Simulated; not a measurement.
**CH₄ClNSi: a spread of methods and bases**

Aim: run CH₄ClNSi under a spread of inputs, and see what each costs and gives.

Method: the settings change from run to run; program: unnamed code, Gaussian basis.

## Step 1: The molecule

The geometry comes from an earlier relaxation with PBE0-D4 in a triple-zeta def2 set; it is a stationary point, not always the lowest conformer.

8 atoms, charge 0, spin multiplicity 1.

Atoms are counted from 1 here; the program's logs count them from 0.

Bond lengths: Si1–N2 1.740 Å, Si1–H5 1.492 Å, Si1–H6 1.482 Å, Si1–H7 1.482 Å, N2–C3 1.238 Å, C3–Cl4 1.747 Å, C3–H8 1.094 Å. Angles: N2–Si1–H5 111.9°, N2–Si1–H6 107.7°, N2–Si1–H7 107.7°, H5–Si1–H6 109.7°, H5–Si1–H7 109.7°, H6–Si1–H7 110.1°, Si1–N2–C3 125.6°, N2–C3–Cl4 122.3°, N2–C3–H8 128.1°, Cl4–C3–H8 109.6°.

## Step 2: RPBE/aug-cc-pVDZ

This run has charge +1, multiplicity 2.

in.yaml reads:

```yaml
crystal:
  periodic: [false, false, false]
  atoms:
    - {symbol: Si, position_ang: [-0.121353, 1.175634, -0.350683]}
    - {symbol: N, position_ang: [0.535707, -0.166084, 0.542017]}
    - {symbol: C, position_ang: [0.196944, -1.350006, 0.417522]}
    - {symbol: Cl, position_ang: [0.916468, -2.631707, 1.361811]}
    - {symbol: H, position_ang: [-1.171135, 0.740937, -1.317295]}
    - {symbol: H, position_ang: [-0.703444, 2.124245, 0.627504]}
    - {symbol: H, position_ang: [0.995652, 1.819652, -1.080787]}
    - {symbol: H, position_ang: [-0.556639, -1.769673, -0.256089]}
basis:
  gaussian: {orbitals: aug-cc-pVDZ}
total_charge: 1
magnetization: {spin_polarized: true, initial_magnetization: 1}
hamiltonian: {xc: {name: RPBE}}
output: {forces: true}
```

The run is started by

```console
> dft run in.yaml --threads 2 --pin off --events-out ev --progress --plain --max-ram 4352MiB
```

Standard output:

```text
Functional definition: RPBE
  name "RPBE"
  cite "Hammer, Hansen & Nørskov, Phys. Rev. B 59, 7413 (1999) doi:10.1103/PhysRevB.59.7413"
  cite "Perdew, Burke & Ernzerhof, Phys. Rev. Lett. 77, 3865 (1996) doi:10.1103/PhysRevLett.77.3865"
  parameter kappa = 0.804
  parameter beta = 0.06672455060314922
  exchange = rpbe_x(kappa = kappa, mu = beta*pi^2/3)
  correlation = pbe_c(beta = beta)
1374 factors; their error is unknown
mean field evaluation 1: about -22945.1659 eV, gradient 8.4e1 eV
mean field evaluation 2: about -22641.7802 eV, gradient 1.9e2 eV
mean field evaluation 4: about -22980.0667 eV, gradient 1.1e1 eV
mean field evaluation 8: about -22980.9776 eV, gradient 2.2e0 eV
mean field evaluation 16: about -22980.9483 eV, gradient 6.2e-3 eV
mean field evaluation 32: about -22977.5950 eV, gradient 1.7e1 eV
mean field -22980.94825133 eV, -844.5342711901 hartree, gradient 6.1e-6 eV, S^2 0.756192; 8 other end points of the search recorded, 0 dependent functions left out
the calculation of the forces begins
reference -22980.94831447 eV, -844.5342735107 hartree; 24, 23 occupied and 112, 113 virtual orbitals, 1374 factors
Total energy: -22980.94831447 eV, -844.5342735107 hartree
Atom 0 at    -0.121353     1.175634    -0.350683 Å, force     0.199020     3.604077    -0.444709 eV/Å
Atom 1 at     0.535707    -0.166084     0.542017 Å, force    -0.322246     0.086589    -0.335943 eV/Å
Atom 2 at     0.196944    -1.350006     0.417522 Å, force     0.898813    -3.362408     1.494324 eV/Å
Atom 3 at     0.916468    -2.631707     1.361811 Å, force    -0.091003     0.295570    -0.143246 eV/Å
Atom 4 at    -1.171135     0.740937    -1.317295 Å, force    -0.330575    -0.768024    -0.192504 eV/Å
Atom 5 at    -0.703444     2.124245     0.627504 Å, force    -0.202663     0.051085     0.296354 eV/Å
Atom 6 at     0.995652     1.819652    -1.080787 Å, force     0.296523    -0.038070    -0.206100 eV/Å
Atom 7 at    -0.556639    -1.769673    -0.256089 Å, force    -0.447869     0.131181    -0.468176 eV/Å
Dipole moment:    -0.377200     0.299678    -0.428530 e Å
```

It took 9 s on 2 threads of Arm Neoverse V2, shared host; peak memory 0.29 GiB.

Largest force 3.788 eV/Å, ⟨S²⟩ 0.756.

## Step 3: wB97X-V/def2-TZVPP

in.yaml: that of step 2 with these lines changed.

```diff
@@ -12,6 +12,4 @@
 basis:
-  gaussian: {orbitals: aug-cc-pVDZ}
-total_charge: 1
-magnetization: {spin_polarized: true, initial_magnetization: 1}
-hamiltonian: {xc: {name: RPBE}}
+  gaussian: {orbitals: def2-TZVPP}
+hamiltonian: {xc: {name: wB97X-V}}
 output: {forces: true}
```

Launched as before.

Standard output:

```text
Functional definition: wB97X-V
  name "wB97X-V"
  cite "Mardirossian & Head-Gordon, Phys. Chem. Chem. Phys. 16, 9904 (2014) doi:10.1039/C3CP54374A"
  cite "Becke, J. Chem. Phys. 107, 8554 (1997) doi:10.1063/1.475007"
  cite "Vydrov & Van Voorhis, J. Chem. Phys. 133, 244103 (2010) doi:10.1063/1.3521275"
  parameter omega = 0.3/bohr
  parameter cx = 0.167
  parameter cx1 = 0.603
  parameter cx2 = 1.194
  parameter css0 = 0.556
  parameter css1 = -0.257
  parameter cos0 = 1.219
  parameter cos1 = -1.850
  parameter b = 6.0
  parameter c = 0.01
  exchange = spin_sum(e_x_unif_sr(omega)*poly(b97_u_x, 1 - cx, cx1, cx2)) + cx*exact_x_sr(omega) + exact_x_lr(omega)
  correlation = spin_sum(e_c_pw_same_spin*poly(b97_u_same, css0, css1))
      + integral(e_c_pw_opposite_spin*poly(b97_u_opposite, cos0, cos1)) + vv10(b, c)
1172 factors; their error is unknown
246 factors; integrals over basis functions are off by at most 2.2e-5 eV
mean field evaluation 1: about -22986.1075 eV, gradient 4.4e1 eV
mean field evaluation 2: about -22984.6324 eV, gradient 5.2e1 eV
mean field evaluation 4: about -22989.9259 eV, gradient 2.0e0 eV
mean field evaluation 8: about -22989.9458 eV, gradient 5.6e-2 eV
mean field evaluation 16: about -22989.9709 eV, gradient 3.4e-5 eV
mean field -22989.97091583 eV, -844.8658479948 hartree, gradient 3.4e-5 eV, S^2 0.000000; 0 other end points of the search recorded, 0 dependent functions left out
the calculation of the forces begins
reference -22989.97091382 eV, -844.8658479207 hartree; 24, 24 occupied and 178, 178 virtual orbitals, 1172 factors
Total energy: -22989.97091382 eV, -844.8658479207 hartree
Atom 0 at    -0.121353     1.175634    -0.350683 Å, force    -0.042849     0.168955    -0.073085 eV/Å
Atom 1 at     0.535707    -0.166084     0.542017 Å, force     0.083688     0.041060     0.076714 eV/Å
Atom 2 at     0.196944    -1.350006     0.417522 Å, force    -0.061530    -0.157869    -0.033910 eV/Å
Atom 3 at     0.916468    -2.631707     1.361811 Å, force     0.034259    -0.029901     0.039525 eV/Å
Atom 4 at    -1.171135     0.740937    -1.317295 Å, force     0.035026    -0.003086     0.035500 eV/Å
Atom 5 at    -0.703444     2.124245     0.627504 Å, force     0.009380    -0.032692    -0.037154 eV/Å
Atom 6 at     0.995652     1.819652    -1.080787 Å, force    -0.042159    -0.023381     0.014440 eV/Å
Atom 7 at    -0.556639    -1.769673    -0.256089 Å, force    -0.015816     0.036914    -0.022031 eV/Å
Dipole moment:    -0.276044     0.047674    -0.282736 e Å
```

Run time: 9.5 s. Hardware: 2 threads of Arm Neoverse V2, shared host; peak memory 0.56 GiB.

Largest force 0.189 eV/Å, dipole 1.91 D.

## Step 4: BLYP/cc-pVTZ

in.yaml: that of step 3 with these lines changed.

```diff
@@ -12,4 +12,3 @@
 basis:
-  gaussian: {orbitals: def2-TZVPP}
-hamiltonian: {xc: {name: wB97X-V}}
-output: {forces: true}
+  gaussian: {orbitals: cc-pVTZ}
+hamiltonian: {xc: {name: BLYP}}
```

Launched as before.

Standard output:

```text
Functional definition: BLYP
  name "BLYP"
  cite "Becke, Phys. Rev. A 38, 3098 (1988) doi:10.1103/PhysRevA.38.3098"
  cite "Lee, Yang & Parr, Phys. Rev. B 37, 785 (1988) doi:10.1103/PhysRevB.37.785"
  parameter beta = 0.0042
  parameter a = 0.04918
  parameter b = 0.132
  parameter c = 0.2533
  parameter d = 0.349
  exchange = b88_x(beta = beta)
  correlation = lyp_c(a = a, b = b, c = c, d = d)
1127 factors; their error is unknown
mean field evaluation 1: about -22981.8087 eV, gradient 7.4e1 eV
mean field evaluation 2: about -22915.9246 eV, gradient 1.6e2 eV
mean field evaluation 4: about -22990.9637 eV, gradient 3.1e1 eV
mean field evaluation 8: about -22993.0156 eV, gradient 8.4e-2 eV
mean field evaluation 16: about -22992.9763 eV, gradient 3.9e-5 eV
mean field -22992.97627481 eV, -844.9762929000 hartree, gradient 3.9e-5 eV, S^2 0.000000; 0 other end points of the search recorded, 0 dependent functions left out
reference -22992.97664306 eV, -844.9763064330 hartree; 24, 24 occupied and 160, 160 virtual orbitals, 1127 factors
Total energy: -22992.97664306 eV, -844.9763064330 hartree
```

Wall time 1.7 s (2 threads of Arm Neoverse V2, shared host).

## Step 5: PBE0-DH/aug-cc-pVDZ

Set apart from the defaults: charge -1, multiplicity 2, atoms shaken by 0.03 Å.

in.yaml reads:

```yaml
crystal:
  periodic: [false, false, false]
  atoms:
    - {symbol: Si, position_ang: [-0.151965, 1.188534, -0.360734]}
    - {symbol: N, position_ang: [0.552958, -0.192332, 0.587991]}
    - {symbol: C, position_ang: [0.216462, -1.333902, 0.397574]}
    - {symbol: Cl, position_ang: [0.905887, -2.666983, 1.349799]}
    - {symbol: H, position_ang: [-1.160954, 0.738213, -1.322412]}
    - {symbol: H, position_ang: [-0.681816, 2.125994, 0.638731]}
    - {symbol: H, position_ang: [1.001462, 1.841898, -1.093645]}
    - {symbol: H, position_ang: [-0.571135, -1.731312, -0.311071]}
basis:
  gaussian: {orbitals: aug-cc-pVDZ}
total_charge: -1
magnetization: {spin_polarized: true, initial_magnetization: 1}
hamiltonian: {xc: {name: PBE0-DH}}
output: {forces: true}
```

Launched as before.

Standard output:

```text
Functional definition: PBE0-DH
  name "PBE0-DH"
  cite "Brémond & Adamo, J. Chem. Phys. 135, 024106 (2011) doi:10.1063/1.3604569"
  cite "Perdew, Burke & Ernzerhof, Phys. Rev. Lett. 77, 3865 (1996) doi:10.1103/PhysRevLett.77.3865"
  parameter a = 1/2
  parameter c = 1/8
  exchange = (1 - a)*pbe_x + a*exact_x
  correlation = (1 - c)*pbe_c + c*(mp2_os + mp2_ss)
1348 factors; integrals over basis functions are off by at most 6.4e-4 eV
mean field evaluation 1: about -22974.7421 eV, gradient 2.2e1 eV
mean field evaluation 2: about -22974.7437 eV, gradient 2.2e1 eV
mean field evaluation 4: about -22977.3833 eV, gradient 2.3e0 eV
mean field evaluation 8: about -22977.5248 eV, gradient 3.7e-1 eV
mean field evaluation 16: about -22977.5930 eV, gradient 3.5e-2 eV
mean field evaluation 32: about -22977.5930 eV, gradient 4.9e-6 eV
mean field evaluation 64: about -22977.0042 eV, gradient 1.8e0 eV
mean field -22977.59304981 eV, -844.4109698086 hartree, gradient 5.0e-6 eV, S^2 0.750114; 9 other end points of the search recorded, 0 dependent functions left out
12 core orbitals not correlated: weight in the atoms' cores, before any rotation towards them, 1.000 or more for the frozen orbitals, at most 0.000 for the correlated occupied ones
reference -22977.59307348 eV, -844.4109706786 hartree; 13, 12 occupied and 111, 112 virtual orbitals, 1348 factors
second order -19.40050030 eV of doubles, -0.00000000 eV of singles
the calculation of the forces begins
Total energy: -22980.01813602 eV, -844.5000900831 hartree
Atom 0 at    -0.151965     1.188534    -0.360734 Å, force     1.089741    -0.055469     0.104660 eV/Å
Atom 1 at     0.552958    -0.192332     0.587991 Å, force     0.730457     3.362886     0.078858 eV/Å
Atom 2 at     0.216462    -1.333902     0.397574 Å, force    -1.951412    -2.781025    -1.191439 eV/Å
Atom 3 at     0.905887    -2.666983     1.349799 Å, force     0.162997    -0.411132     0.151058 eV/Å
Atom 4 at    -1.160954     0.738213    -1.322412 Å, force    -0.365217    -0.221336    -0.227073 eV/Å
Atom 5 at    -0.681816     2.125994     0.638731 Å, force    -0.231445     0.204987     0.263134 eV/Å
Atom 6 at     1.001462     1.841898    -1.093645 Å, force    -0.242868    -0.223646     0.195852 eV/Å
Atom 7 at    -0.571135    -1.731312    -0.311071 Å, force     0.807746     0.124736     0.624950 eV/Å
Dipole moment:     1.160996    -1.520772     1.374418 e Å
```

Wall time 30 s (2 threads of Arm Neoverse V2, shared host); peak memory 0.82 GiB.

Largest force 3.600 eV/Å, ⟨S²⟩ 0.750.

## Step 6: r2SCAN0/def2-SVPD

Options: density fitting with cc-pVTZ-jkfit.

in.yaml reads:

```yaml
crystal:
  periodic: [false, false, false]
  atoms:
    - {symbol: Si, position_ang: [-0.121353, 1.175634, -0.350683]}
    - {symbol: N, position_ang: [0.535707, -0.166084, 0.542017]}
    - {symbol: C, position_ang: [0.196944, -1.350006, 0.417522]}
    - {symbol: Cl, position_ang: [0.916468, -2.631707, 1.361811]}
    - {symbol: H, position_ang: [-1.171135, 0.740937, -1.317295]}
    - {symbol: H, position_ang: [-0.703444, 2.124245, 0.627504]}
    - {symbol: H, position_ang: [0.995652, 1.819652, -1.080787]}
    - {symbol: H, position_ang: [-0.556639, -1.769673, -0.256089]}
basis:
  gaussian: {orbitals: def2-SVPD, fitting: {mean_field: cc-pVTZ-jkfit}}
hamiltonian: {xc: {name: r2SCAN0}}
```

Same command.

Standard output:

```text
Functional definition: r2SCAN0
  name "r2SCAN0"
  cite "Bursch, Neugebauer, Ehlert & Grimme, J. Chem. Phys. 156, 134105 (2022) doi:10.1063/5.0086040"
  cite "Furness, Kaplan, Ning, Perdew & Sun, J. Phys. Chem. Lett. 11, 8208 (2020) doi:10.1021/acs.jpclett.0c02405"
  cite "Furness, Kaplan, Ning, Perdew & Sun, J. Phys. Chem. Lett. 11, 9248 (2020) doi:10.1021/acs.jpclett.0c03077"
  parent r2scan
  parameter a = 0.25
  parameter k0 = 0.174
  parameter k1 = 0.065
  parameter a1 = 4.9479
  exchange = (1 - a)*r2scan_x(k0 = k0, k1 = k1, a1 = a1) + a*exact_x
  correlation = r2scan_c
520 factors; integrals over basis functions are off by at most 2.8e-1 eV
mean field evaluation 1: about -22977.1400 eV, gradient 4.0e1 eV
mean field evaluation 2: about -22970.3375 eV, gradient 6.6e1 eV
mean field evaluation 4: about -22980.5399 eV, gradient 3.5e0 eV
mean field evaluation 8: about -22980.5698 eV, gradient 4.0e-2 eV
mean field -22980.56975485 eV, -844.5203617011 hartree, gradient 7.3e-5 eV, S^2 0.000000; 0 other end points of the search recorded, 0 dependent functions left out
reference -22980.56976846 eV, -844.5203622012 hartree; 24, 24 occupied and 99, 99 virtual orbitals, 520 factors
Total energy: -22980.56976846 eV, -844.5203622012 hartree
```

Run time: 2.7 s. Hardware: 2 threads of Arm Neoverse V2, shared host.

(Continued in part 2 of 2.)
